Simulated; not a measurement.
# Si₃GeH₁₀: single points with varied inputs

How do the results and run time of Si₃GeH₁₀ respond when the settings are drawn wide?

Method: the settings change from run to run; program: unnamed code, Gaussian basis.

### 1 The geometry

The geometry comes from an earlier relaxation with PBE0-D4 in a triple-zeta def2 set; it is a stationary point, not always the lowest conformer.

14 atoms, charge 0, spin multiplicity 1.

Atoms are counted from 1 here; the program's logs count them from 0.

Bond lengths: Si1–Ge2 2.379 Å, Si1–H5 1.487 Å, Si1–H6 1.487 Å, Si1–H7 1.487 Å, Ge2–Si3 2.379 Å, Ge2–Si4 2.379 Å, Ge2–H8 1.543 Å, Si3–H9 1.487 Å, Si3–H10 1.487 Å, Si3–H11 1.487 Å, Si4–H12 1.487 Å, Si4–H13 1.487 Å, Si4–H14 1.487 Å. Angles: Ge2–Si1–H5 110.7°, Ge2–Si1–H6 110.6°, Ge2–Si1–H7 109.2°, H5–Si1–H6 108.9°, H5–Si1–H7 108.7°, H6–Si1–H7 108.7°, Si1–Ge2–Si3 110.0°, Si1–Ge2–Si4 109.9°, Si1–Ge2–H8 109.0°, Si3–Ge2–Si4 110.0°, Si3–Ge2–H8 109.0°, Si4–Ge2–H8 109.0°, Ge2–Si3–H9 109.2°, Ge2–Si3–H10 110.6°, Ge2–Si3–H11 110.7°, H9–Si3–H10 108.7°, H9–Si3–H11 108.7°, H10–Si3–H11 108.9° and more.

Geometry (Å):

```mol
GeH10Si3
  3D, bonds by distance, orders not assigned

 14 13  0  0  0  0  0  0  0  0999 V2000
   -1.5306    1.5293   -0.6184 Si  0  0
   -0.3717   -0.2121    0.5139 Ge  0  0
    1.7038    0.6004    1.3445 Si  0  0
    0.0038   -2.0342   -0.9682 Si  0  0
   -2.8330    1.0388   -1.1424 H   0  0
   -1.7807    2.6739    0.2974 H   0  0
   -0.7043    2.0032   -1.7606 H   0  0
   -1.2308   -0.6984    1.6997 H   0  0
    2.5352    1.0708    0.2046 H   0  0
    1.4861    1.7375    2.2778 H   0  0
    2.4399   -0.4755    2.0601 H   0  0
    0.7339   -3.1299   -0.2770 H   0  0
    0.8217   -1.5676   -2.1194 H   0  0
   -1.2862   -2.5654   -1.4831 H   0  0
  1  2  8  0
  2  3  8  0
  2  4  8  0
  1  5  8  0
  1  6  8  0
  1  7  8  0
  2  8  8  0
  3  9  8  0
  3 10  8  0
  3 11  8  0
  4 12  8  0
  4 13  8  0
  4 14  8  0
M  END
```

### 2 revPBE0/pcseg-2

This run has density fitting with def2-universal-jkfit, a grid of angular degree 47.

File in.yaml:

```yaml
crystal:
  periodic: [false, false, false]
  atoms:
    - {symbol: Si, position_ang: [-1.530635, 1.529293, -0.618434]}
    - {symbol: Ge, position_ang: [-0.371656, -0.212089, 0.513890]}
    - {symbol: Si, position_ang: [1.703817, 0.600410, 1.344520]}
    - {symbol: Si, position_ang: [0.003777, -2.034211, -0.968218]}
    - {symbol: H, position_ang: [-2.833025, 1.038757, -1.142381]}
    - {symbol: H, position_ang: [-1.780654, 2.673909, 0.297385]}
    - {symbol: H, position_ang: [-0.704317, 2.003195, -1.760597]}
    - {symbol: H, position_ang: [-1.230811, -0.698355, 1.699682]}
    - {symbol: H, position_ang: [2.535166, 1.070843, 0.204575]}
    - {symbol: H, position_ang: [1.486112, 1.737478, 2.277810]}
    - {symbol: H, position_ang: [2.439855, -0.475470, 2.060107]}
    - {symbol: H, position_ang: [0.733869, -3.129915, -0.276981]}
    - {symbol: H, position_ang: [0.821726, -1.567564, -2.119370]}
    - {symbol: H, position_ang: [-1.286223, -2.565382, -1.483089]}
basis:
  gaussian: {orbitals: pcseg-2, fitting: {mean_field: def2-universal-jkfit}, final_grid: {core_spheres: 20, valence_spheres: 16, degree: 47}}
hamiltonian: {xc: {name: revPBE0}}
```

The run is started by

```
> dft run in.yaml --threads 4 --pin off --events-out ev --progress --plain --max-ram 11315MiB
```

What it wrote:

```text
Functional definition: revPBE0
  name "revPBE0"
  cite "Zhang & Yang, Phys. Rev. Lett. 80, 890 (1998) doi:10.1103/PhysRevLett.80.890"
  cite "Adamo & Barone, J. Chem. Phys. 110, 6158 (1999) doi:10.1063/1.478522"
  cite "Perdew, Burke & Ernzerhof, Phys. Rev. Lett. 77, 3865 (1996) doi:10.1103/PhysRevLett.77.3865"
  parameter a = 0.25
  parameter kappa = 1.245
  parameter beta = 0.06672455060314922
  exchange = (1 - a)*pbe_x(kappa = kappa, mu = beta*pi^2/3) + a*exact_x
  correlation = pbe_c(beta = beta)
830 factors; integrals over basis functions are off by at most 1.2e0 eV
mean field evaluation 1: about -80307.3142 eV, gradient 1.8e1 eV
mean field evaluation 2: about -80307.9476 eV, gradient 1.0e1 eV
mean field evaluation 4: about -80308.1343 eV, gradient 6.5e-1 eV
mean field evaluation 8: about -80308.1325 eV, gradient 9.0e-3 eV
mean field -80308.13245077 eV, -2951.2694327585 hartree, gradient 3.0e-5 eV, S^2 0.000000; 0 other end points of the search recorded, 0 dependent functions left out
reference -80308.13252306 eV, -2951.2694354151 hartree; 42, 42 occupied and 243, 243 virtual orbitals, 830 factors
Total energy: -80308.13252306 eV, -2951.2694354151 hartree
```

Wall time 6.5 s (4 threads of Arm Neoverse V1, shared host); peak memory 0.6 GiB.

### 3 CAM-B3LYP/aug-cc-pVTZ

Set apart from the defaults: charge -1, multiplicity 2, restricted open-shell orbitals, D3(BJ) with three-body dispersion, relativity set to scalar.

Changes to in.yaml since step 2:

```diff
@@ -18,3 +18,6 @@
 basis:
-  gaussian: {orbitals: pcseg-2, fitting: {mean_field: def2-universal-jkfit}, final_grid: {core_spheres: 20, valence_spheres: 16, degree: 47}}
-hamiltonian: {xc: {name: revPBE0}}
+  gaussian: {orbitals: aug-cc-pVTZ}
+total_charge: -1
+magnetization: {spin_polarized: false, initial_magnetization: 1}
+hamiltonian: {xc: {name: CAM-B3LYP}, dispersion: d3bjatm, pseudopotentials: {relativity: scalar}}
+output: {forces: true}
```

The command is unchanged.

What it wrote, cut to the lines that bear on the results:

```text
Functional definition: CAM-B3LYP
  name "CAM-B3LYP"
  cite "Yanai, Tew & Handy, Chem. Phys. Lett. 393, 51 (2004) doi:10.1016/j.cplett.2004.06.011"
  cite "Iikura, Tsuneda, Yanai & Hirao, J. Chem. Phys. 115, 3540 (2001) doi:10.1063/1.1383587"
  cite "Becke, Phys. Rev. A 38, 3098 (1988) doi:10.1103/PhysRevA.38.3098"
  cite "Lee, Yang & Parr, Phys. Rev. B 37, 785 (1988) doi:10.1103/PhysRevB.37.785"
  cite "Vosko, Wilk & Nusair, Can. J. Phys. 58, 1200 (1980) doi:10.1139/p80-159"
[...]
  # Exact exchange under (alpha + beta erf(omega r))/r, Becke's under what is left of 1/r.
[...]
2170 factors; their error is unknown
828 factors; integrals over basis functions are off by at most 1.9e-5 eV
[...]
mean field -80830.44824980 eV, -2970.4641843344 hartree, gradient 4.9e-7 eV, S^2 0.750000; 9 other end points of the search recorded, 0 dependent functions left out
[...]
Atom 4 at    -2.833025     1.038757    -1.142381 Å, force     0.009427     0.024283    -0.004121 eV/Å
Atom 5 at    -1.780654     2.673909     0.297385 Å, force    -0.007333     0.000191    -0.026311 eV/Å
Atom 6 at    -0.704317     2.003195    -1.760597 Å, force    -0.088955    -0.052870     0.125030 eV/Å
Atom 7 at    -1.230811    -0.698355     1.699682 Å, force     0.283692     0.159964    -0.391917 eV/Å
Atom 8 at     2.535166     1.070843     0.204575 Å, force    -0.091900    -0.051520     0.123408 eV/Å
Atom 9 at     1.486112     1.737478     2.277810 Å, force     0.023805    -0.009033    -0.006675 eV/Å
Atom 10 at     2.439855    -0.475470     2.060107 Å, force     0.008779     0.024377    -0.003399 eV/Å
Atom 11 at     0.733869    -3.129915    -0.276981 Å, force    -0.007446     0.000052    -0.026446 eV/Å
Atom 12 at     0.821726    -1.567564    -2.119370 Å, force    -0.090259    -0.048633     0.126287 eV/Å
Atom 13 at    -1.286223    -2.565382    -1.483089 Å, force     0.023234    -0.010020    -0.007717 eV/Å
Dipole moment:    -0.588212    -0.330505     0.807390 e Å
```

It took 5.2 min on 4 threads of Arm Neoverse V1, shared host; peak memory 5.4 GiB.

Largest force 0.510 eV/Å.

### 4 B2PLYP/STO-3G

Options: multiplicity 3.

Changes to in.yaml since step 3:

```diff
@@ -18,6 +18,5 @@
 basis:
-  gaussian: {orbitals: aug-cc-pVTZ}
-total_charge: -1
-magnetization: {spin_polarized: false, initial_magnetization: 1}
-hamiltonian: {xc: {name: CAM-B3LYP}, dispersion: d3bjatm, pseudopotentials: {relativity: scalar}}
+  gaussian: {orbitals: STO-3G}
+magnetization: {spin_polarized: true, initial_magnetization: 2}
+hamiltonian: {xc: {name: B2PLYP}}
 output: {forces: true}
```

Same command.

What it wrote, cut to the lines that bear on the results:

```text
Functional definition: B2PLYP
  name "B2PLYP"
  cite "Grimme, J. Chem. Phys. 124, 034108 (2006) doi:10.1063/1.2148954"
  cite "Becke, Phys. Rev. A 38, 3098 (1988) doi:10.1103/PhysRevA.38.3098"
  cite "Lee, Yang & Parr, Phys. Rev. B 37, 785 (1988) doi:10.1103/PhysRevB.37.785"
[...]
593 factors; integrals over basis functions are off by at most 4.2e-5 eV
[...]
mean field -79357.33254145 eV, -2916.3281805662 hartree, gradient 5.5e-6 eV, S^2 2.003229; 2 other end points of the search recorded, 0 dependent functions left out
24 core orbitals not correlated: weight in the atoms' cores, before any rotation towards them, 0.999 or more for the frozen orbitals, at most 0.000 for the correlated occupied ones
reference -79357.33268890 eV, -2916.3281859849 hartree; 19, 17 occupied and 12, 14 virtual orbitals, 593 factors
second order -5.45233578 eV of doubles, -0.00000000 eV of singles
[...]
Atom 4 at    -2.833025     1.038757    -1.142381 Å, force     0.457483     0.671535    -0.081929 eV/Å
Atom 5 at    -1.780654     2.673909     0.297385 Å, force    -0.064784    -0.149420    -0.799121 eV/Å
Atom 6 at    -0.704317     2.003195    -1.760597 Å, force    -0.586202    -0.215244     0.673795 eV/Å
Atom 7 at    -1.230811    -0.698355     1.699682 Å, force     1.020808     0.775730    -1.636516 eV/Å
Atom 8 at     2.535166     1.070843     0.204575 Å, force    -0.603062    -0.370672     0.911738 eV/Å
Atom 9 at     1.486112     1.737478     2.277810 Å, force     0.264662    -0.843430    -0.698542 eV/Å
Atom 10 at     2.439855    -0.475470     2.060107 Å, force    -0.131636     0.745388    -0.331671 eV/Å
Atom 11 at     0.733869    -3.129915    -0.276981 Å, force    -0.355780     0.408730    -0.625945 eV/Å
Atom 12 at     0.821726    -1.567564    -2.119370 Å, force    -0.619211    -0.408306     0.884840 eV/Å
Atom 13 at    -1.286223    -2.565382    -1.483089 Å, force     1.024174     0.337859     0.324333 eV/Å
Dipole moment:     0.052361    -0.126138     0.103950 e Å
```

It took 5.5 s on 4 threads of Arm Neoverse V1, shared host.

Largest force 8.978 eV/Å, dipole 0.82 D, ⟨S²⟩ 2.003.

### 5 r2SCAN/def2-TZVPP

Set apart from the defaults: coordinates scaled by 1.05, D3(BJ) dispersion.

File in.yaml:

```yaml
crystal:
  periodic: [false, false, false]
  atoms:
    - {symbol: Si, position_ang: [-1.607167, 1.605757, -0.649355]}
    - {symbol: Ge, position_ang: [-0.390239, -0.222693, 0.539584]}
    - {symbol: Si, position_ang: [1.789007, 0.630430, 1.411746]}
    - {symbol: Si, position_ang: [0.003966, -2.135921, -1.016629]}
    - {symbol: H, position_ang: [-2.974676, 1.090695, -1.199500]}
    - {symbol: H, position_ang: [-1.869686, 2.807604, 0.312254]}
    - {symbol: H, position_ang: [-0.739533, 2.103354, -1.848627]}
    - {symbol: H, position_ang: [-1.292352, -0.733273, 1.784667]}
    - {symbol: H, position_ang: [2.661924, 1.124386, 0.214804]}
    - {symbol: H, position_ang: [1.560417, 1.824352, 2.391700]}
    - {symbol: H, position_ang: [2.561847, -0.499243, 2.163113]}
    - {symbol: H, position_ang: [0.770562, -3.286411, -0.290830]}
    - {symbol: H, position_ang: [0.862812, -1.645942, -2.225339]}
    - {symbol: H, position_ang: [-1.350534, -2.693651, -1.557244]}
basis:
  gaussian: {orbitals: def2-TZVPP}
hamiltonian: {xc: {name: r2SCAN}, dispersion: d3bj}
```

Same command.

What it wrote, cut to the lines that bear on the results:

```text
Warning: the engine holds no damping parameters fitted to this dispersion correction and functional, so the run takes those fitted to r2scan beside the three-body term, which d3bj leaves out (hamiltonian.dispersion, under Limitations)
Functional definition: r2SCAN
  name "r2SCAN"
  cite "Furness, Kaplan, Ning, Perdew & Sun, J. Phys. Chem. Lett. 11, 8208 (2020) doi:10.1021/acs.jpclett.0c02405"
  cite "Furness, Kaplan, Ning, Perdew & Sun, J. Phys. Chem. Lett. 11, 9248 (2020) doi:10.1021/acs.jpclett.0c03077"
  parent r2scan
[...]
1812 factors; their error is unknown
[...]
mean field -80311.80229806 eV, -2951.4042971588 hartree, gradient 3.8e-5 eV, S^2 0.000000; 0 other end points of the search recorded, 0 dependent functions left out
reference -80311.80231721 eV, -2951.4042978627 hartree; 42, 42 occupied and 272, 272 virtual orbitals, 1812 factors
Total energy: -80311.91214140 eV, -2951.4083338273 hartree
```

Wall time 8 s (4 threads of Arm Neoverse V1, shared host); peak memory 0.56 GiB.

### 6 wB97/def2-SVP

This run has atoms shaken by 0.03 Å, high accuracy.

File in.yaml:

```yaml
crystal:
  periodic: [false, false, false]
  atoms:
    - {symbol: Si, position_ang: [-1.572936, 1.534783, -0.665761]}
    - {symbol: Ge, position_ang: [-0.356836, -0.259327, 0.489206]}
    - {symbol: Si, position_ang: [1.706871, 0.636990, 1.377399]}
    - {symbol: Si, position_ang: [0.041480, -2.015609, -0.993471]}
    - {symbol: H, position_ang: [-2.830780, 1.048924, -1.155633]}
    - {symbol: H, position_ang: [-1.836448, 2.718797, 0.330421]}
    - {symbol: H, position_ang: [-0.630558, 1.982812, -1.732144]}
    - {symbol: H, position_ang: [-1.218253, -0.675046, 1.728673]}
    - {symbol: H, position_ang: [2.544047, 1.066737, 0.207552]}
    - {symbol: H, position_ang: [1.481424, 1.762985, 2.262706]}
    - {symbol: H, position_ang: [2.416033, -0.519208, 2.057179]}
    - {symbol: H, position_ang: [0.747084, -3.144609, -0.254794]}
    - {symbol: H, position_ang: [0.757465, -1.520250, -2.166799]}
    - {symbol: H, position_ang: [-1.326490, -2.561581, -1.465161]}
basis:
  gaussian: {orbitals: def2-SVP}
hamiltonian: {xc: {name: wB97}}
accuracy: high
```

Same command.

What it wrote, cut to the lines that bear on the results:

```text
Functional definition: wB97
  name "wB97"
  cite "Chai & Head-Gordon, J. Chem. Phys. 128, 084106 (2008) doi:10.1063/1.2834918"
  cite "Becke, J. Chem. Phys. 107, 8554 (1997) doi:10.1063/1.475007"
[...]
  # The coefficients of nought are those of the uniform gas.
[...]
      + integral(e_c_pw_opposite_spin*poly(b97_u_opposite, 1, cos1, cos2, cos3, cos4))
2944 factors; integrals over basis functions are off by at most 1.1e-8 eV
817 factors; integrals over basis functions are off by at most 2.1e-9 eV
[...]
mean field -80302.56501526 eV, -2951.0648332774 hartree, gradient 3.1e-8 eV, S^2 0.000000; 0 other end points of the search recorded, 0 dependent functions left out
reference -80302.56501396 eV, -2951.0648332293 hartree; 42, 42 occupied and 94, 94 virtual orbitals, 2944 factors
Total energy: -80302.56501396 eV, -2951.0648332293 hartree
```

It took 21 s on 4 threads of Arm Neoverse V1, shared host; peak memory 0.95 GiB.

(Part 1 of 2 ends here.)
